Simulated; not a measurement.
# TiP: a listed cell, distorted in several ways

Aim: see how energy, forces, stress and gap of TiP answer to moves of single atoms, random distortions, further strains and shifts. Nothing is relaxed unless a step says so.

Method: DFT PBE, scalar-relativistic, plane waves, PAW.

**1. The structure to begin with**

The structure is hexagonal, space group P6_3/mmc (No. 194). Conventional cell: a = 4.234 Å, b = 4.234 Å, c = 4.871 Å, α = 90.00°, β = 90.00°, γ = 120.00°. Ti (site symmetry -6m2) has 5 P at 2.44 Å as nearest neighbours. P (site symmetry -6m2) is surrounded by 5 Ti at 2.44 Å.

Coordinates:

```xyz
4
Lattice="4.2339 0.0000 0.0000 -2.1170 3.6667 0.0000 0.0000 0.0000 4.8709" Properties=species:S:1:pos:R:3 pbc="T T T"
Ti    2.1170    1.2222    3.6532
Ti    0.0000    2.4444    1.2177
P     0.0000    2.4444    3.6532
P     2.1170    1.2222    1.2177
```

The structure comes from the Materials Project (structure only).

**2. A distortion of lower symmetry**

What differs from the listed cell: strain xx, yy, zz, yz, xz, xy = +1.7, +1.0, +2.8, -0.6, +0.0, +0.0 %; atoms moved by 0.10 Å root mean square, at most 0.16 Å.

File input.yaml:

```yaml
crystal:
  lattice:
    - [4.3038543616, 0.0, 0.0]
    - [-2.1519271808, 3.7019838291, -0.0202767059]
    - [0.0, -0.0269362097, 5.0076995459]
  atoms:
    - { symbol: Ti, position: [0.6760342844, 0.3520685588, 0.7195952352] }
    - { symbol: Ti, position: [0.3288304992, 0.6576610083, 0.265143391] }
    - { symbol: P, position: [0.3312288071, 0.6624576243, 0.7491593692] }
    - { symbol: P, position: [0.6639064093, 0.3278128086, 0.2661020046] }
basis:
  ecutwfc: 420
kpoints:
  mp_grid: { grid: [10, 10, 8] }
hamiltonian:
  xc: pbe
scf:
  occupations: { method: gaussian, width: 0.1 }
output:
  forces: true
  stress: true
  eigenvalues: true
```

Standard output, shortened:

```text
Warning: RAYON_NUM_THREADS=1 ignored (pool sized by the plan → 1); use --threads N
[...]
Pseudopotentials: kind: paw
Pseudopotential: Ti, paw, valence charge 12, recommended cutoff 420 eV (normal), Ti.paw
Pseudopotential: P, paw, valence charge 5, recommended cutoff 420 eV (normal), P.paw
Functional definition: PBE
[...]
Crystal: 4 atoms, lattice volume = 79.784 Å³
Basis set: ecut = 420 eV, 1535 PW (Γ), exchange–correlation on 60×60×72 points (8 copies of the dense FFT grid, shifted against one another)
Bands: 21, of which v1, the nominal top of the filled ones, is band 17 counted from 1 (16 counted from 0)
Symmetry: 2 space group operations
Space group: Cm (ITA 8), of the structure as read, at distance tolerance 4.3e-5 Å
k-points: 227 of 800 (time reversal used)
[...]
SCF iter   1: F=—  HF=-6514.076199 eV  |F-HF|=—  |Δ(HF+E_count)|=         —  Δρ=5.54e-3  dr2=2.97e-2  ethr=1.77e-3  ⟨swp⟩=6.1  Hψ=24182  notcnv=0
[...]
SCF iter   8: F=-6514.074638 eV  HF=-6514.074638 eV  |F-HF|=6.36e-8  |Δ(HF+E_count)|=   3.36e-7  Δρ=6.70e-6  dr2=5.46e-8  ethr=2.94e-10  ⟨swp⟩=4.9  Hψ=22603  notcnv=0
[...]
SCF converged after 8 iterations
Free energy (F): -6514.074638 eV
[...]
E sigma→0 (E₀):  -6514.062937 eV
Entropy (-TS):   -0.023404 eV (-5.851 meV/atom)
Fermi energy:    9.078509 eV
[...]
--- Forces (eV/Å), atoms counted from 1 ---
  atom   1  Ti     0.00000000    -0.58528147     2.05352777
  atom   2  Ti     0.00000000     0.07966222    -0.23974026
  atom   3  P      0.00000000     0.44789564     0.43461014
  atom   4  P      0.00000000     0.05771947    -2.24838991
[...]
--- Stress (GPa, compression-positive) ---
       -2.280517       0.000000       0.000000
        0.000000      -4.422898       0.405745
        0.000000       0.405746      -2.383198
  P = ⅓ Tr σ = -3.0289 GPa (-30.289 kbar)
--- Band table (eV; the first three rows and the last of 227) ---
  k-point 0: bands = ["-48.2669", "-48.2356", "-24.5927", "-24.5571", "-24.5517", "-24.5495", "-24.4979", "-24.4671", "-2.6933", "-0.7429", "5.0646", "5.6882", "5.7416", "6.2558", "6.3464", "8.5384", "8.6807", "8.8652", "9.6009", "10.2737", "10.4614"]
[...]
```

Run time: 34 s. Hardware: 1 thread of an x86-64 CPU, shared host; peak memory 0.63 GiB.

**3. A random distortion, cell strained**

The change: strain xx, yy, zz, yz, xz, xy = +4.0, +4.3, +3.4, +0.0, -0.1, +0.3 %; atoms moved by 0.03 Å root mean square, at most 0.04 Å.

File input.yaml:

```yaml
crystal:
  lattice:
    - [4.4019540602, 0.0107964709, -0.0055464223]
    - [-2.1916270119, 3.818392496, 0.0040198802]
    - [-0.0063809104, 0.0016561142, 5.0354151035]
  atoms:
    - { symbol: Ti, position: [0.66330126, 0.3362815061, 0.748567007] }
    - { symbol: Ti, position: [0.3349045325, 0.6644712197, 0.248599855] }
    - { symbol: P, position: [0.3414804272, 0.665341218, 0.7482693222] }
    - { symbol: P, position: [0.6603137803, 0.3339060562, 0.2545658688] }
basis:
  ecutwfc: 420
kpoints:
  mp_grid: { grid: [10, 10, 8] }
hamiltonian:
  xc: pbe
scf:
  occupations: { method: gaussian, width: 0.1 }
output:
  forces: true
  stress: true
  eigenvalues: true
```

Standard output, shortened:

```text
Warning: RAYON_NUM_THREADS=1 ignored (pool sized by the plan → 1); use --threads N
[...]
[... 4 set-up lines as earlier in the session ...]
[...]
Crystal: 4 atoms, lattice volume = 84.756 Å³
Basis set: ecut = 420 eV, 1655 PW (Γ), exchange–correlation on 60×60×72 points (8 copies of the dense FFT grid, shifted against one another)
Bands: 21, of which v1, the nominal top of the filled ones, is band 17 counted from 1 (16 counted from 0)
Symmetry: 1 space group operations
Space group: P1 (ITA 1), of the structure as read, at distance tolerance 4.4e-5 Å
k-points: 404 of 800 (time reversal used)
[...]
SCF iter   1: F=—  HF=-6514.098400 eV  |F-HF|=—  |Δ(HF+E_count)|=         —  Δρ=4.43e-3  dr2=7.28e-3  ethr=1.77e-3  ⟨swp⟩=6.2  Hψ=42794  notcnv=0
[...]
SCF converged after 6 iterations
Free energy (F): -6514.098044 eV
[...]
E sigma→0 (E₀):  -6514.083813 eV
Entropy (-TS):   -0.028461 eV (-7.115 meV/atom)
Fermi energy:    8.392092 eV
[...]
--- Forces (eV/Å), atoms counted from 1 ---
  atom   1  Ti     0.33656060    -0.13876417     0.20680040
  atom   2  Ti    -0.21611225     0.09316827     0.05902997
  atom   3  P     -0.43752105     0.12932795     0.06542081
  atom   4  P      0.31706997    -0.08371995    -0.33125739
[...]
--- Stress (GPa, compression-positive) ---
       -8.609293      -1.352903       0.089247
       -1.352903      -9.468268      -0.019773
        0.089246      -0.019773      -9.596326
  P = ⅓ Tr σ = -9.2246 GPa (-92.246 kbar)
--- Band table (eV; the first three rows and the last of 404) ---
  k-point 0: bands = ["-49.1333", "-49.1237", "-25.4315", "-25.4067", "-25.4061", "-25.3912", "-25.3760", "-25.3247", "-3.1811", "-1.3235", "4.4745", "5.1042", "5.1775", "5.7660", "5.8394", "7.8596", "7.9882", "8.3297", "8.6866", "9.4257", "9.5443"]
[...]
```

Run time: 60 s. Hardware: 1 thread of an x86-64 CPU, shared host; peak memory 0.86 GiB.

**4. A change within a subgroup**

What differs from the listed cell: strain xx, yy, zz, yz, xz, xy = +3.0, +3.0, -6.0, -1.1, -1.9, +0.0 %; atoms moved by 0.06 Å root mean square, at most 0.06 Å.

File input.yaml:

```yaml
crystal:
  lattice:
    - [4.3605040797, -4.23391e-05, -0.0790894419]
    - [-2.1802887065, 3.7763651425, -1.86889e-05]
    - [-0.0909888603, -0.05255727, 4.5782301768]
  atoms:
    - { symbol: Ti, position: [0.6790879408, 0.3395439654, 0.743224638] }
    - { symbol: Ti, position: [0.3209120592, 0.6604560346, 0.256775362] }
    - { symbol: P, position: [0.3380064219, 0.6690032159, 0.7625601369] }
    - { symbol: P, position: [0.6619935781, 0.3309967841, 0.2374398631] }
basis:
  ecutwfc: 420
kpoints:
  mp_grid: { grid: [10, 10, 8] }
hamiltonian:
  xc: pbe
scf:
  occupations: { method: gaussian, width: 0.1 }
output:
  forces: true
  stress: true
  eigenvalues: true
```

Standard output, shortened:

```text
Warning: 2 symmetry operations that the atoms keep within the bar at which the run's group was sought (crystal.symmetry.tolerance 1.0e-5, or twice it) were not taken beside the 2 unitary ones that the detection took (of a slab, those that keep its plane). If the more symmetric cell is [...]
Warning: RAYON_NUM_THREADS=1 ignored (pool sized by the plan → 1); use --threads N
[...]
[... 4 set-up lines as earlier in the session ...]
[...]
Crystal: 4 atoms, lattice volume = 75.352 Å³
Basis set: ecut = 420 eV, 1499 PW (Γ), exchange–correlation on 60×60×64 points (8 copies of the dense FFT grid, shifted against one another)
Bands: 21, of which v1, the nominal top of the filled ones, is band 17 counted from 1 (16 counted from 0)
[... 1 set-up line as earlier in the session ...]
Space group: P-1 (ITA 2), of the structure as read, at distance tolerance 4.2e-5 Å
k-points: 404 of 800
[...]
SCF iter   1: F=—  HF=-6513.959331 eV  |F-HF|=—  |Δ(HF+E_count)|=         —  Δρ=6.55e-3  dr2=1.55e-2  ethr=1.77e-3  ⟨swp⟩=6.2  Hψ=42777  notcnv=0
[...]
SCF iter   7: F=-6513.958007 eV  HF=-6513.958007 eV  |F-HF|=3.11e-9  |Δ(HF+E_count)|=   1.78e-8  Δρ=2.37e-6  dr2=3.53e-9  ethr=2.94e-10  ⟨swp⟩=7.5  Hψ=38380  notcnv=0
[...]
SCF converged after 7 iterations
Free energy (F): -6513.958007 eV
[...]
E sigma→0 (E₀):  -6513.948209 eV
Entropy (-TS):   -0.019596 eV (-4.899 meV/atom)
Fermi energy:    9.798359 eV
[...]
--- Forces (eV/Å), atoms counted from 1 ---
  atom   1  Ti    -0.28742594    -0.16591431    -0.43761964
  atom   2  Ti     0.28742594     0.16591431     0.43761964
  atom   3  P      0.05494838     0.03172100    -0.90102540
  atom   4  P     -0.05494838    -0.03172100     0.90102540
[...]
--- Stress (GPa, compression-positive) ---
       -5.226236       0.655800       0.806584
        0.655800      -5.983294       0.465877
        0.806584       0.465876      23.405057
  P = ⅓ Tr σ = 4.0652 GPa (40.652 kbar)
--- Band table (eV; the first three rows and the last of 404) ---
[... band rows left out ...]
[...]
```

Wall time 34 s (1 thread of an x86-64 CPU, shared host); peak memory 0.78 GiB.

Sizes of the forces (eV/Å): Ti1 0.55, Ti2 0.55, P3 0.90, P4 0.90.

**5. A single atom displaced**

The change: atom 2 (Ti) moved by 0.37 Å.

File input.yaml:

```yaml
crystal:
  lattice:
    - [4.2339101657, 0.0, 0.0]
    - [-2.1169550828, 3.6666737608, 0.0]
    - [0.0, 0.0, 4.870924]
  atoms:
    - { symbol: Ti, position: [0.66666667, 0.33333333, 0.75] }
    - { symbol: Ti, position: [0.3339581115, 0.7409928898, 0.2077164415] }
    - { symbol: P, position: [0.33333333, 0.66666667, 0.75] }
    - { symbol: P, position: [0.66666667, 0.33333333, 0.25] }
basis:
  ecutwfc: 420
kpoints:
  mp_grid: { grid: [12, 12, 8] }
hamiltonian:
  xc: pbe
scf:
  occupations: { method: gaussian, width: 0.1 }
output:
  forces: true
  stress: true
  eigenvalues: true
```

Standard output:

```text
Warning: RAYON_NUM_THREADS=1 ignored (pool sized by the plan → 1); use --threads N
Engine: dft, x86_64-unknown-linux-gnu
[... 4 set-up lines as earlier in the session ...]
  parameter kappa = 0.804
  parameter beta = 0.06672455060314922
  exchange = pbe_x(kappa = kappa, mu = beta*pi^2/3)
  correlation = pbe_c(beta = beta)
Crystal: 4 atoms, lattice volume = 75.618 Å³
Basis set: ecut = 420 eV, 1475 PW (Γ), exchange–correlation on 60×60×72 points (8 copies of the dense FFT grid, shifted against one another)
Bands: 21, of which v1, the nominal top of the filled ones, is band 17 counted from 1 (16 counted from 0)
[... 1 set-up line as earlier in the session ...]
Space group: P1 (ITA 1), of the structure as read, at distance tolerance 4.2e-5 Å
k-points: 580 of 1152 (time reversal used)
Non-local potential: Ti, projectors of the file, l = 0: 3, l = 1: 2, l = 2: 3, l = 3: 1
Non-local potential: P, projectors of the file, l = 0: 2, l = 1: 2, l = 2: 2
PAW form: soft (Blöchl's): semilocal exchange-correlation on the pseudo side does not see the compensation charge
PAW one-centre angular grid: Ti, 590 points (default); XC on 64 Gauss nodes
PAW one-centre angular grid: P, 110 points (default); XC on 64 Gauss nodes
Initial density: superposition of atomic densities (neutral atoms: chi_scale 0, normalization atom), corrected by the library's trained network
Initial wavefunctions: pseudopotential atomic-orbital guess
Functional: x = pbe(κ = 0.804, μ = 0.2195149727645171), c = pbe(β = 0.06672455060314922)
SCF iter   1: F=—  HF=-6513.699062 eV  |F-HF|=—  |Δ(HF+E_count)|=         —  Δρ=7.87e-3  dr2=7.96e-2  ethr=1.77e-3  ⟨swp⟩=6.2  Hψ=62111  notcnv=0
preconditioner: auto → Kerker (q_TF=auto, 2.388 Å⁻¹)  [metal: Δε(μ)=0.001 eV  Ē_g=5.557 eV  σ=0.100 eV  W_gap=0.01  n_scr=20 (ndim 8)  ℏωp=18.1 eV  f_vac=0.007  D(μ)=3.23/eV (n_scr^D=22)]
SCF iter   2: F=—  HF=-6513.693649 eV  |F-HF|=—  |Δ(HF+E_count)|=   5.41e-3  Δρ=3.34e-3  dr2=1.34e-2  ethr=2.34e-4  ⟨swp⟩=1.2  Hψ=16980  notcnv=0
SCF iter   3: F=—  HF=-6513.693065 eV  |F-HF|=—  |Δ(HF+E_count)|=   5.84e-4  Δρ=6.22e-4  dr2=3.69e-4  ethr=3.93e-5  ⟨swp⟩=1.9  Hψ=13309  notcnv=0
SCF iter   4: F=—  HF=-6513.693146 eV  |F-HF|=—  |Δ(HF+E_count)|=   8.10e-5  Δρ=2.42e-4  dr2=6.80e-5  ethr=1.09e-6  ⟨swp⟩=2.0  Hψ=16526  notcnv=0
SCF iter   5: F=—  HF=-6513.693153 eV  |F-HF|=—  |Δ(HF+E_count)|=   6.45e-6  Δρ=8.91e-5  dr2=1.34e-5  ethr=2.00e-7  ⟨swp⟩=2.0  Hψ=16339  notcnv=0
SCF iter   6: F=—  HF=-6513.693154 eV  |F-HF|=—  |Δ(HF+E_count)|=   9.17e-7  Δρ=3.44e-5  dr2=1.68e-6  ethr=3.95e-8  ⟨swp⟩=2.0  Hψ=16320  notcnv=0
SCF iter   7: F=—  HF=-6513.693154 eV  |F-HF|=—  |Δ(HF+E_count)|=   5.25e-7  Δρ=1.10e-5  dr2=1.45e-7  ethr=4.94e-9  ⟨swp⟩=2.0  Hψ=16371  notcnv=0
```

Wall time 63 s (1 thread of an x86-64 CPU, shared host).

Time ran out before the run ended; nothing from it is used below.

**6. Summary of results**

| step | case | energy (meV/atom) | pressure (GPa) | largest force (eV/Å) | gap on the mesh (eV) |
| --- | --- | --- | --- | --- | --- |
| 2 | a distortion of lower symmetry | +0.0 | -3.0 | 2.25 | 0.00 |
| 3 | a random distortion, cell strained | -5.2 | -9.2 | 0.47 | 0.00 |
| 4 | a change within a subgroup | +28.7 | 4.1 | 0.90 | 0.00 |
| 5 | a single atom displaced | timeout |  |  |  |

Energies are counted from step 2, with the smearing taken to zero. A gap of 0.00 means none on the mesh at this level.

Among the distorted cells of the listed formula and level the largest force, 2.25 eV/Å, acts on P4 in step 2. The distorted cells of the listed formula and level show no gap on the mesh.
